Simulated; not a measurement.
# Sb2Pd: the cell at several levels of theory, part 2 of 2

Plane waves. The steps go on from the part before.

### 3 Relaxation with r2SCAN

The cell of step 2 is the starting point.

input.yaml

```yaml
crystal:
  lattice:
    - [6.5687193437, 0.0, 0.0]
    - [0.0, 6.5687193437, 0.0]
    - [0.0, 0.0, 6.5687193437]
  atoms:
    - { symbol: Sb, position: [0.3730702198, 0.3730702198, 0.3730702198] }
    - { symbol: Sb, position: [0.1269297802, 0.6269297802, 0.8730702198] }
    - { symbol: Sb, position: [0.8730702198, 0.1269297802, 0.6269297802] }
    - { symbol: Sb, position: [0.6269297802, 0.8730702198, 0.1269297802] }
    - { symbol: Sb, position: [0.6269297802, 0.6269297802, 0.6269297802] }
    - { symbol: Sb, position: [0.8730702198, 0.3730702198, 0.1269297802] }
    - { symbol: Sb, position: [0.1269297802, 0.8730702198, 0.3730702198] }
    - { symbol: Sb, position: [0.3730702198, 0.1269297802, 0.8730702198] }
    - { symbol: Pd, position: [0.0, 0.0, 0.0] }
    - { symbol: Pd, position: [0.5, 0.0, 0.5] }
    - { symbol: Pd, position: [0.5, 0.5, 0.0] }
    - { symbol: Pd, position: [0.0, 0.5, 0.5] }
kpoints:
  mp_grid: { grid: [4, 4, 4] }
hamiltonian:
  xc: r2scan
scf:
  occupations: { method: fermi_dirac, width: 0.02 }
relax:
  f_tol: 0.005
  cell: {}
```

Started as:

```console
$ dft run input.yaml --threads 8 --pin off --max-ram 20275MiB --backend cpu --events-out ev --progress --plain --runs-dir out
```

Standard output:

```text
Warning: RAYON_NUM_THREADS=8 ignored (pool sized by the plan → 8); use --threads N
Engine: dft, x86_64-unknown-linux-gnu
Pseudopotentials: kind: paw
Pseudopotential: Sb, paw, valence charge 15, recommended cutoff 500 eV (meta_gga), Sb.paw
Pseudopotential: Pd, paw, valence charge 18, recommended cutoff 500 eV (meta_gga), Pd.paw
Functional definition: r2SCAN
  parameter k0 = 0.174
  parameter k1 = 0.065
  parameter a1 = 4.9479
  exchange = r2scan_x(k0 = k0, k1 = k1, a1 = a1)
  correlation = r2scan_c
Crystal: 12 atoms, lattice volume = 283.428 Å³
Basis set: ecut = 500 eV, 7123 PW (Γ), exchange–correlation on 192×192×192 points (64 copies of the dense FFT grid, shifted against one another)
Bands: 116, of which v1, the nominal top of the filled ones, is band 96 counted from 1 (95 counted from 0)
Symmetry: 24 space group operations
Space group: Pa-3 (ITA 205), of the structure as read, at distance tolerance 6.6e-5 Å
k-points: 11 of 64
Non-local potential: Sb, projectors of the file, l = 0: 2, l = 1: 2, l = 2: 2, l = 3: 2
Non-local potential: Pd, projectors of the file, l = 0: 2, l = 1: 2, l = 2: 2, l = 3: 1
PAW form: soft (Blöchl's): semilocal exchange-correlation on the pseudo side does not see the compensation charge
PAW frozen core: Sb, regenerated for the run's functional (the file was generated under x = pbe(κ = 0.804, μ = 0.2195149727645171), c = pbe(β = 0.06672455060314922))
PAW frozen core: Pd, regenerated for the run's functional (the file was generated under x = pbe(κ = 0.804, μ = 0.2195149727645171), c = pbe(β = 0.06672455060314922))
PAW one-centre angular grid: Sb, 590 points (default); XC on 160 Gauss nodes
PAW one-centre angular grid: Pd, 590 points (default); XC on 160 Gauss nodes
Initial density: superposition of atomic densities (neutral atoms: chi_scale 0, normalization atom), corrected by the library's trained network
Initial wavefunctions: pseudopotential atomic-orbital guess
Functional: x = r2scan, c = r2scan; τ floored in thin density (d = 2e-4 eV/Å³)
SCF iter   1: F=—  HF=-79940.047563 eV  |F-HF|=—  |Δ(HF+E_count)|=         —  Δρ=7.34e-3  dr2=9.47e-2  dr2_τ=6.78e-2  ethr=1.77e-3  ⟨swp⟩=6.1  Hψ=4793  notcnv=0  defer=36
preconditioner: auto → Resta (q_TF=auto, 2.557 Å⁻¹)  ε∞=6.3  [insulator: Δε(μ)=0.133 eV  Ē_g=8.607 eV  σ=0.020 eV  W_gap=0.82  n_scr=80 (ndim 8)  ℏωp=19.7 eV  f_vac=0.000  D(μ)=1.60/eV (n_scr^D=6)  ε∞_Penn≈6.3]
SCF iter   2: F=—  HF=-79940.198532 eV  |F-HF|=—  |Δ(HF+E_count)|=   1.51e-1  Δρ=4.63e-3  dr2=2.72e-2  dr2_τ=2.49e-3  ethr=4.93e-5  ⟨swp⟩=2.3  Hψ=2007  notcnv=0  defer=131
SCF iter   3: F=—  HF=-79940.200036 eV  |F-HF|=—  |Δ(HF+E_count)|=   1.50e-3  Δρ=1.99e-3  dr2=1.15e-2  dr2_τ=6.66e-4  ethr=1.41e-5  ⟨swp⟩=2.0  Hψ=2246  notcnv=0  defer=76
automatic band count: iteration 3 solves 111 bands in place of 116: the levels show a gap, and the empty bands left out lie too high to hold charge; the band table lists the bands solved (type scf.n_extra_bands for more)
SCF iter   4: F=—  HF=-79940.200432 eV  |F-HF|=—  |Δ(HF+E_count)|=   3.95e-4  Δρ=3.60e-4  dr2=4.07e-4  dr2_τ=3.10e-5  ethr=5.99e-6  ⟨swp⟩=2.0  Hψ=1575  notcnv=0  defer=76
SCF iter   5: F=—  HF=-79940.200592 eV  |F-HF|=—  |Δ(HF+E_count)|=   1.60e-4  Δρ=1.80e-4  dr2=1.02e-4  dr2_τ=1.73e-6  ethr=2.12e-7  ⟨swp⟩=2.0  Hψ=1586  notcnv=0  defer=76
SCF iter   6: F=—  HF=-79940.200617 eV  |F-HF|=—  |Δ(HF+E_count)|=   2.44e-5  Δρ=3.43e-5  dr2=5.11e-6  dr2_τ=1.72e-7  ethr=5.30e-8  ⟨swp⟩=2.0  Hψ=1592  notcnv=0  defer=76
SCF iter   7: F=—  HF=-79940.200886 eV  |F-HF|=—  |Δ(HF+E_count)|=   2.70e-4  Δρ=1.15e-5  dr2=3.46e-7  dr2_τ=1.37e-8  ethr=2.66e-9  ⟨swp⟩=3.0  Hψ=2204  notcnv=0  defer=76
SCF iter   8: F=-79940.200886 eV  HF=-79940.200886 eV  |F-HF|=5.50e-9  |Δ(HF+E_count)|=   9.73e-8  Δρ=3.70e-6  dr2=3.23e-8  dr2_τ=7.27e-10  ethr=5.21e-11  ⟨swp⟩=4.4  Hψ=3879  notcnv=0
SCF 1 converged in 8 iterations: F = -79940.200886 eV  dr2 = 3.23e-8
relax step   1: F+E_penalty+E_count = -79940.20088630 eV  Δ(F+E_penalty+E_count) = +0.000e0 eV  max|allowed force component| = 7.670e-2 eV/Å  Δτ_max = 0.0000 Å  P = -1.862 GPa  Ω = 283.428 Å³  (8 SCF iters, dr2 threshold 1.00e-7 eV, accepted)
Crystal: 12 atoms, lattice volume = 267.915 Å³
Basis set: ecut = 500 eV, 6859 PW (Γ), exchange–correlation on 192×192×192 points (64 copies of the dense FFT grid, shifted against one another)
Initial density: handed on by an earlier stage of this run
Initial wavefunctions: those handed on with the density
iter 1 solved again at ethr=2.82e-4 eV; its pass at ethr=3.10e-3 eV (dr2=5.41e-1 eV) is discarded
SCF iter   1: F=—  HF=-79939.383394 eV  |F-HF|=—  |Δ(HF+E_count)|=         —  Δρ=1.19e-2  dr2=5.55e-1  dr2_τ=6.10e-1  ethr=2.82e-4  ⟨swp⟩=2.9  Hψ=5071  notcnv=0
automatic band count: iteration 1 solves 111 bands in place of 116: the levels show a gap, and the empty bands left out lie too high to hold charge; the band table lists the bands solved (type scf.n_extra_bands for more)
preconditioner: auto → Resta (q_TF=auto, 2.581 Å⁻¹)  ε∞=7.4  [insulator: Δε(μ)=0.108 eV  Ē_g=8.014 eV  σ=0.020 eV  W_gap=0.86  n_scr=80 (ndim 8)  ℏωp=20.3 eV  f_vac=0.000  D(μ)=2.17/eV (n_scr^D=6)  ε∞_Penn≈7.4]
SCF iter   2: F=—  HF=-79940.016672 eV  |F-HF|=—  |Δ(HF+E_count)|=   6.33e-1  Δρ=6.78e-3  dr2=9.95e-2  dr2_τ=2.65e-2  ethr=2.82e-4  ⟨swp⟩=3.0  Hψ=2549  notcnv=0
preconditioner: auto → Kerker (q_TF=auto, 2.581 Å⁻¹)  [metal: Δε(μ)=0.026 eV  Ē_g=8.057 eV  σ=0.020 eV  W_gap=0.31  n_scr=80 (ndim 8)  ℏωp=20.3 eV  f_vac=0.000  D(μ)=8.04/eV (n_scr^D=56)]
SCF iter   3: F=—  HF=-79940.004561 eV  |F-HF|=—  |Δ(HF+E_count)|=   1.21e-2  Δρ=2.31e-3  dr2=7.67e-3  dr2_τ=4.93e-4  ethr=5.18e-5  ⟨swp⟩=4.0  Hψ=2523  notcnv=0  defer=135
automatic band count: iteration 3 solves 116 bands in place of 111: the levels no longer show a gap clear of their residuals, so the SCF keeps every band
SCF iter   4: F=—  HF=-79940.007214 eV  |F-HF|=—  |Δ(HF+E_count)|=   2.65e-3  Δρ=5.00e-4  dr2=9.27e-4  dr2_τ=7.72e-5  ethr=4.00e-6  ⟨swp⟩=2.0  Hψ=2574  notcnv=0  defer=138
SCF iter   5: F=—  HF=-79940.007411 eV  |F-HF|=—  |Δ(HF+E_count)|=   1.96e-4  Δρ=1.67e-4  dr2=6.80e-5  dr2_τ=1.11e-6  ethr=4.83e-7  ⟨swp⟩=2.0  Hψ=1481  notcnv=0  defer=138
SCF iter   6: F=—  HF=-79940.007431 eV  |F-HF|=—  |Δ(HF+E_count)|=   2.01e-5  Δρ=4.45e-5  dr2=8.89e-6  dr2_τ=1.38e-7  ethr=3.54e-8  ⟨swp⟩=2.0  Hψ=1581  notcnv=0  defer=138
SCF iter   7: F=-79940.007433 eV  HF=-79940.007433 eV  |F-HF|=1.29e-7  |Δ(HF+E_count)|=   1.86e-6  Δρ=1.20e-5  dr2=4.33e-7  dr2_τ=1.49e-8  ethr=6.25e-10  ⟨swp⟩=5.0  Hψ=4107  notcnv=0
SCF 2 converged in 7 iterations: F = -79940.007433 eV  dr2 = 4.33e-7
relax step   2: F+E_penalty+E_count = -79940.00743280 eV  Δ(F+E_penalty+E_count) = +1.935e-1 eV  max|allowed force component| = 3.935e-1 eV/Å  Δτ_max = 0.0516 Å  P = +4.355 GPa  Ω = 267.915 Å³  energy of the carried Pulay correction = +6.064e-3 eV  (7 SCF iters, dr2 threshold 1.20e-6 eV, rejected (line search))
Crystal: 12 atoms, lattice volume = 278.357 Å³
Basis set: ecut = 500 eV, 7075 PW (Γ), exchange–correlation on 192×192×192 points (64 copies of the dense FFT grid, shifted against one another)
iter 1 solved again at ethr=1.73e-4 eV; its pass at ethr=3.10e-3 eV (dr2=3.33e-1 eV) is discarded
SCF iter   1: F=—  HF=-79939.734574 eV  |F-HF|=—  |Δ(HF+E_count)|=         —  Δρ=9.06e-3  dr2=3.37e-1  dr2_τ=3.87e-1  ethr=1.73e-4  ⟨swp⟩=3.2  Hψ=5509  notcnv=0
preconditioner: auto → Resta (q_TF=auto, 2.565 Å⁻¹)  ε∞=6.2  [insulator: Δε(μ)=0.148 eV  Ē_g=8.740 eV  σ=0.020 eV  W_gap=0.83  n_scr=80 (ndim 8)  ℏωp=19.9 eV  f_vac=0.000  D(μ)=1.44/eV (n_scr^D=6)  ε∞_Penn≈6.2]
SCF iter   2: F=—  HF=-79940.248725 eV  |F-HF|=—  |Δ(HF+E_count)|=   5.14e-1  Δρ=5.81e-3  dr2=8.31e-2  dr2_τ=1.81e-2  ethr=1.73e-4  ⟨swp⟩=3.5  Hψ=2724  notcnv=0  defer=1
preconditioner: auto → Kerker (q_TF=auto, 2.565 Å⁻¹)  [metal: Δε(μ)=0.033 eV  Ē_g=8.689 eV  σ=0.020 eV  W_gap=0.34  n_scr=80 (ndim 8)  ℏωp=19.9 eV  f_vac=0.000  D(μ)=5.38/eV (n_scr^D=26)]
SCF iter   3: F=—  HF=-79940.237519 eV  |F-HF|=—  |Δ(HF+E_count)|=   1.12e-2  Δρ=1.89e-3  dr2=4.92e-3  dr2_τ=3.21e-4  ethr=4.33e-5  ⟨swp⟩=2.1  Hψ=1790  notcnv=0  defer=67
SCF iter   4: F=—  HF=-79940.239592 eV  |F-HF|=—  |Δ(HF+E_count)|=   2.07e-3  Δρ=5.29e-4  dr2=1.09e-3  dr2_τ=5.81e-5  ethr=2.56e-6  ⟨swp⟩=2.0  Hψ=2406  notcnv=0  defer=74
SCF iter   5: F=—  HF=-79940.239557 eV  |F-HF|=—  |Δ(HF+E_count)|=   3.43e-5  Δρ=1.43e-4  dr2=5.84e-5  dr2_τ=9.42e-7  ethr=5.67e-7  ⟨swp⟩=2.0  Hψ=1488  notcnv=0  defer=74
SCF iter   6: F=—  HF=-79940.239571 eV  |F-HF|=—  |Δ(HF+E_count)|=   1.39e-5  Δρ=3.56e-5  dr2=6.19e-6  dr2_τ=1.39e-7  ethr=3.04e-8  ⟨swp⟩=2.0  Hψ=1618  notcnv=0  defer=74
SCF iter   7: F=—  HF=-79940.239817 eV  |F-HF|=—  |Δ(HF+E_count)|=   2.46e-4  Δρ=1.23e-5  dr2=3.91e-7  dr2_τ=2.08e-8  ethr=3.22e-9  ⟨swp⟩=2.0  Hψ=1632  notcnv=0  defer=74
SCF iter   8: F=—  HF=-79940.239817 eV  |F-HF|=—  |Δ(HF+E_count)|=   1.75e-7  Δρ=2.60e-6  dr2=1.83e-8  dr2_τ=7.33e-10  ethr=2.04e-10  ⟨swp⟩=3.0  Hψ=2320  notcnv=0  defer=74
SCF iter   9: F=—  HF=-79940.239817 eV  |F-HF|=—  |Δ(HF+E_count)|=   1.45e-8  Δρ=7.05e-7  dr2=1.12e-9  dr2_τ=3.67e-11  ethr=9.54e-12  ⟨swp⟩=3.0  Hψ=2144  notcnv=0  defer=74
SCF iter  10: F=—  HF=-79940.239817 eV  |F-HF|=—  |Δ(HF+E_count)|=  9.60e-10  Δρ=2.34e-7  dr2=2.02e-10  dr2_τ=5.07e-12  ethr=1.00e-12  ⟨swp⟩=5.0  Hψ=4387  notcnv=0
SCF iter  11: F=-79940.239817 eV  HF=-79940.239817 eV  |F-HF|=0.00e0  |Δ(HF+E_count)|=  1.46e-10  Δρ=8.59e-8  dr2=3.23e-11  dr2_τ=2.81e-13  ethr=1.00e-12  ⟨swp⟩=4.0  Hψ=3851  notcnv=0
SCF 3 converged in 11 iterations: F = -79940.239817 eV  dr2 = 3.23e-11
relax step   3: F+E_penalty+E_count = -79940.23981737 eV  Δ(F+E_penalty+E_count) = -3.893e-2 eV  max|allowed force component| = 1.631e-2 eV/Å  Δτ_max = 0.0071 Å  P = -0.151 GPa  Ω = 278.357 Å³  energy of the carried Pulay correction = +1.945e-3 eV  (11 SCF iters, accepted)
Crystal: 12 atoms, lattice volume = 277.941 Å³
iter 1 solved again at ethr=2.14e-7 eV; its pass at ethr=3.10e-3 eV (dr2=4.11e-4 eV) is discarded
SCF iter   1: F=—  HF=-79940.239279 eV  |F-HF|=—  |Δ(HF+E_count)|=         —  Δρ=3.51e-4  dr2=4.82e-4  dr2_τ=8.00e-4  ethr=2.14e-7  ⟨swp⟩=3.0  Hψ=4684  notcnv=0
automatic band count: iteration 1 solves 111 bands in place of 116: the levels show a gap, and the empty bands left out lie too high to hold charge; the band table lists the bands solved (type scf.n_extra_bands for more)
preconditioner: auto → Resta (q_TF=auto, 2.565 Å⁻¹)  ε∞=7.6  [insulator: Δε(μ)=0.054 eV  Ē_g=7.758 eV  σ=0.020 eV  W_gap=0.52  n_scr=80 (ndim 8)  ℏωp=19.9 eV  f_vac=0.000  D(μ)=4.30/eV (n_scr^D=26)  ε∞_Penn≈7.6]
SCF iter   2: F=—  HF=-79940.240183 eV  |F-HF|=—  |Δ(HF+E_count)|=   9.04e-4  Δρ=2.13e-4  dr2=1.04e-4  dr2_τ=2.43e-5  ethr=2.14e-7  ⟨swp⟩=2.0  Hψ=2240  notcnv=0
SCF iter   3: F=—  HF=-79940.240184 eV  |F-HF|=—  |Δ(HF+E_count)|=   1.00e-6  Δρ=7.88e-5  dr2=8.21e-6  dr2_τ=5.18e-7  ethr=5.41e-8  ⟨swp⟩=2.0  Hψ=1453  notcnv=0
SCF iter   4: F=—  HF=-79940.240410 eV  |F-HF|=—  |Δ(HF+E_count)|=   2.25e-4  Δρ=1.77e-5  dr2=1.01e-6  dr2_τ=9.16e-8  ethr=4.28e-9  ⟨swp⟩=2.0  Hψ=2240  notcnv=0
SCF iter   5: F=—  HF=-79940.240410 eV  |F-HF|=—  |Δ(HF+E_count)|=   5.42e-8  Δρ=6.32e-6  dr2=9.05e-8  dr2_τ=2.91e-9  ethr=5.27e-10  ⟨swp⟩=2.5  Hψ=1868  notcnv=0
SCF iter   6: F=-79940.240410 eV  HF=-79940.240410 eV  |F-HF|=1.38e-9  |Δ(HF+E_count)|=   1.47e-8  Δρ=1.18e-6  dr2=5.40e-9  dr2_τ=1.75e-10  ethr=2.97e-11  ⟨swp⟩=4.0  Hψ=3841  notcnv=0
SCF 4 converged in 6 iterations: F = -79940.240410 eV  dr2 = 5.40e-9
relax step   4: F+E_penalty+E_count = -79940.24040983 eV  Δ(F+E_penalty+E_count) = -5.925e-4 eV  max|allowed force component| = 9.240e-5 eV/Å  Δτ_max = 0.0022 Å  P = +0.009 GPa  Ω = 277.941 Å³  energy of the carried Pulay correction = +2.106e-3 eV  (6 SCF iters, dr2 threshold 5.69e-8 eV, accepted)
Initial wavefunctions: pseudopotential atomic-orbital guess (no wavefunctions were taken with the density)
iter 1 solved again at ethr=4.39e-8 eV; its pass at ethr=3.10e-3 eV (dr2=8.44e-5 eV) is discarded
SCF iter   1: F=—  HF=-79940.238195 eV  |F-HF|=—  |Δ(HF+E_count)|=         —  Δρ=4.41e-5  dr2=7.18e-7  dr2_τ=5.24e-6  ethr=4.39e-8  ⟨swp⟩=5.0  Hψ=8665  notcnv=0
preconditioner: auto → Resta (q_TF=auto, 2.565 Å⁻¹)  ε∞=6.2  [insulator: Δε(μ)=0.057 eV  Ē_g=8.720 eV  σ=0.020 eV  W_gap=0.55  n_scr=80 (ndim 8)  ℏωp=19.9 eV  f_vac=0.000  D(μ)=4.10/eV (n_scr^D=18)  ε∞_Penn≈6.2]
SCF iter   2: F=—  HF=-79940.238461 eV  |F-HF|=—  |Δ(HF+E_count)|=   2.66e-4  Δρ=2.35e-5  dr2=3.41e-7  dr2_τ=2.10e-7  ethr=3.74e-10  ⟨swp⟩=2.0  Hψ=2339  notcnv=0
SCF iter   3: F=—  HF=-79940.238461 eV  |F-HF|=—  |Δ(HF+E_count)|=   3.59e-7  Δρ=1.10e-5  dr2=3.86e-7  dr2_τ=4.50e-8  ethr=1.78e-10  ⟨swp⟩=2.0  Hψ=1635  notcnv=0
SCF iter   4: F=—  HF=-79940.238461 eV  |F-HF|=—  |Δ(HF+E_count)|=   4.81e-8  Δρ=1.64e-6  dr2=4.82e-9  dr2_τ=1.00e-9  ethr=1.78e-10  ⟨swp⟩=2.0  Hψ=1513  notcnv=0
SCF iter   5: F=—  HF=-79940.238461 eV  |F-HF|=—  |Δ(HF+E_count)|=   3.29e-9  Δρ=5.67e-7  dr2=9.09e-10  dr2_τ=1.27e-10  ethr=2.51e-12  ⟨swp⟩=2.1  Hψ=2296  notcnv=0
SCF iter   6: F=—  HF=-79940.238461 eV  |F-HF|=—  |Δ(HF+E_count)|=  7.28e-11  Δρ=2.50e-7  dr2=1.75e-10  dr2_τ=1.04e-11  ethr=1.00e-12  ⟨swp⟩=1.0  Hψ=1276  notcnv=0
SCF iter   7: F=-79940.238461 eV  HF=-79940.238461 eV  |F-HF|=1.46e-11  |Δ(HF+E_count)|=  2.91e-11  Δρ=3.33e-8  dr2=2.78e-12  dr2_τ=2.30e-13  ethr=1.00e-12  ⟨swp⟩=4.0  Hψ=3885  notcnv=0
SCF 5 converged in 7 iterations: F = -79940.238461 eV  dr2 = 2.78e-12
relax step   5: F+E_penalty+E_count = -79940.23846089 eV  Δ(F+E_penalty+E_count) = +1.949e-3 eV  max|allowed force component| = 9.896e-5 eV/Å  Δτ_max = 0.0000 Å  P = +0.004 GPa  Ω = 277.941 Å³  stress off target by 3.53e-3 GPa  SCF on the basis re-selected at this cell (its energy is not comparable with the rows above)  (7 SCF iters)
basis re-selected at this cell: Δ(F+E_penalty+E_count) = +1.949e-3 eV, ΔP = -0.005 GPa vs the last step (what re-selecting the basis moved, of the pressure what is left beyond the Pulay correction that the steps carried, after the strain that the cell walked since its last selection, with what the two solves' SCF thresholds leave and, on support functions, any second-order correction that the steps lacked; it is no measure of the basis error at this ecutwfc). This SCF's stress stands 3.53e-3 GPa from its target on what of the cell is left free (relax.cell.stress_tol is 5.00e-2 GPa) and its largest allowed force component is 9.90e-5 eV/Å (relax.f_tol is 5.00e-3 eV/Å): within both
SCF converged after 7 iterations
Free energy (F): -79940.238461 eV
Harris-Foulkes:  -79940.238461 eV  (|F-HF|=1.46e-11)
Internal energy: -79940.232960 eV  (E = F + TS)
E sigma→0 (E₀):  -79940.235711 eV
Entropy (-TS):   -0.005501 eV (-0.458 meV/atom)
Fermi energy:    12.932308 eV
--- Per-component energies (eV) ---
  E_band       = -2230.720764
  E_kinetic    = 3711.837651
  E_local      = -21422.185805  (includes V_loc(G=0)·N_el)
  E_nonlocal   = 3773.390513
  E_hartree    = 9396.181703
  E_xc         = -1662.857864
  E_vxc        = -1758.499207  (∫ρ·V_xc dr)
  E_paw        = -51907.756067  (= ΣΔE_a)
  E_vpaw       = -5452.699222  (= ΣTr[D̂ρ^β])
  E_aug_tail   = 0.000425  (compensation charges beyond the density's cutoff)
  E_vtau       = 125.071579  (kinetic-family band-sum trace: ∫τ·v_τ [+ j·A + Jᵃ·Aᵃ] dr)
  E_ewald      = -21831.083465
  E_core_change = 2.239949  (= ΣΔE_core)
  E_smearing   = -0.005501  (= −TS)
  E_closure    = -0.000000  (closes the sum)
  Σ components = -79940.238461   (vs F -79940.238461, Δ=0.00e0)
--- Forces (eV/Å), atoms counted from 1 ---
  atom   1  Sb    -0.00009896    -0.00009896    -0.00009896
  atom   2  Sb     0.00009896     0.00009896    -0.00009896
  atom   3  Sb    -0.00009896     0.00009896     0.00009896
  atom   4  Sb     0.00009896    -0.00009896     0.00009896
  atom   5  Sb     0.00009896     0.00009896     0.00009896
  atom   6  Sb    -0.00009896    -0.00009896     0.00009896
  atom   7  Sb     0.00009896    -0.00009896    -0.00009896
  atom   8  Sb    -0.00009896     0.00009896    -0.00009896
  atom   9  Pd    -0.00000000    -0.00000000    -0.00000000
  atom  10  Pd    -0.00000000    -0.00000000    -0.00000000
  atom  11  Pd    -0.00000000     0.00000000    -0.00000000
  atom  12  Pd     0.00000000     0.00000000     0.00000000
  max |Σ_I F_I| component: 3.77e-18 eV/Å
--- Stress (GPa, compression-positive) ---
        0.003530       0.000000       0.000000
        0.000000       0.003530      -0.000000
        0.000000      -0.000000       0.003530
  P = ⅓ Tr σ = 0.0035 GPa (0.035 kbar)
--- Relaxed structure (4 steps of the walk, 3 accepted, 1 SCFs on fresh bases) ---
  F+E_penalty+E_count = -79940.23846089 eV   max|allowed force component| = 9.896e-5 eV/Å   (the final SCF, on the basis selected at the relaxed cell)
  cell:  # Å, volume = 277.9408 Å³
    - [6.526055783759291, 1.0271626370065257e-33, 2.5679065925163143e-34]
    - [7.703719777548943e-34, 6.526055783759291, 0.0]
    - [1.2839532962581572e-34, 0.0, 6.526055783759291]
  atoms:
    - { symbol: Sb, position: [0.37389017343289577, 0.37389017343289577, 0.37389017343289577] }
    - { symbol: Sb, position: [0.1261098265671042, 0.6261098265671041, 0.873890173432896] }
    - { symbol: Sb, position: [0.873890173432896, 0.1261098265671042, 0.6261098265671041] }
    - { symbol: Sb, position: [0.6261098265671041, 0.873890173432896, 0.1261098265671042] }
    - { symbol: Sb, position: [0.6261098265671041, 0.6261098265671041, 0.6261098265671041] }
    - { symbol: Sb, position: [0.873890173432896, 0.37389017343289577, 0.1261098265671042] }
    - { symbol: Sb, position: [0.1261098265671042, 0.873890173432896, 0.37389017343289577] }
    - { symbol: Sb, position: [0.37389017343289577, 0.1261098265671042, 0.873890173432896] }
    - { symbol: Pd, position: [-1.9256455762257176e-20, -3.3011067021012335e-20, -1.9256455762257206e-20] }
    - { symbol: Pd, position: [0.5, -3.3011067021012396e-20, 0.5] }
    - { symbol: Pd, position: [0.5, 0.5, -1.92564557622572e-20] }
    - { symbol: Pd, position: [-1.9256455762257194e-20, 0.5, 0.5] }
```

Wall time 20 s (8 threads of Intel Xeon 6975P-C (Granite Rapids), shared host); peak memory 2.3 GiB.

The path of the relaxation:

| step | energy change (meV/atom) | largest force (eV/Å) | pressure (GPa) | volume (Å³/atom) |
| --- | --- | --- | --- | --- |
| 1 | 0.0 | 0.0767 | -1.86 | 23.619 |
| 2* | 16.1 | 0.3935 | 4.36 | 22.326 |
| 3 | -3.2 | 0.0163 | -0.15 | 23.196 |
| 4 | -3.3 | 0.0001 | 0.01 | 23.162 |
| 5 | -3.1 | 0.0001 | 0.00 | 23.162 |

A star marks a trial step that the optimiser took back.

Step 5 solves the same cell on a plane-wave basis chosen anew, so the energy can jump there without a move.

The table lists every geometry solved, with passes on a fresh basis, whose energies don't compare exactly with the rows above.

```
                       before   after   change
                a (Å)   6.569   6.526  -0.65 %
     volume (Å³/atom)  23.619  23.162  -1.94 %
shortest distance (Å)   2.720   2.703  -0.59 %
          space group    Pa-3    Pa-3     same
```

### 4 The cells side by side

What follows sums up all 2 parts.

| level | a (Å) | volume (Å³/atom) | space group | SCF geometries |
| --- | --- | --- | --- | --- |
| PBE | 6.569 | 23.619 | Pa-3 | 7 |
| r2SCAN | 6.526 | 23.162 | Pa-3 | 5 |

**Reading.** From the start to the first minimum the volume moved by +5.2 %. r2SCAN gives the smallest cell and PBE the largest; they differ by 2.0 % in volume, a mean of 0.7 % in length. A measured a is 6.464 Å (300 K; powder; “Fermions and bosons in nonsymmorphic PdSb2 with sixfold degeneracy”, 2019, arxiv:1904.08014); the misses are PBE +1.6 %, r2SCAN +1.0 %. The calculation is for a static lattice, without the thermal expansion and zero-point motion that a deposited cell holds.
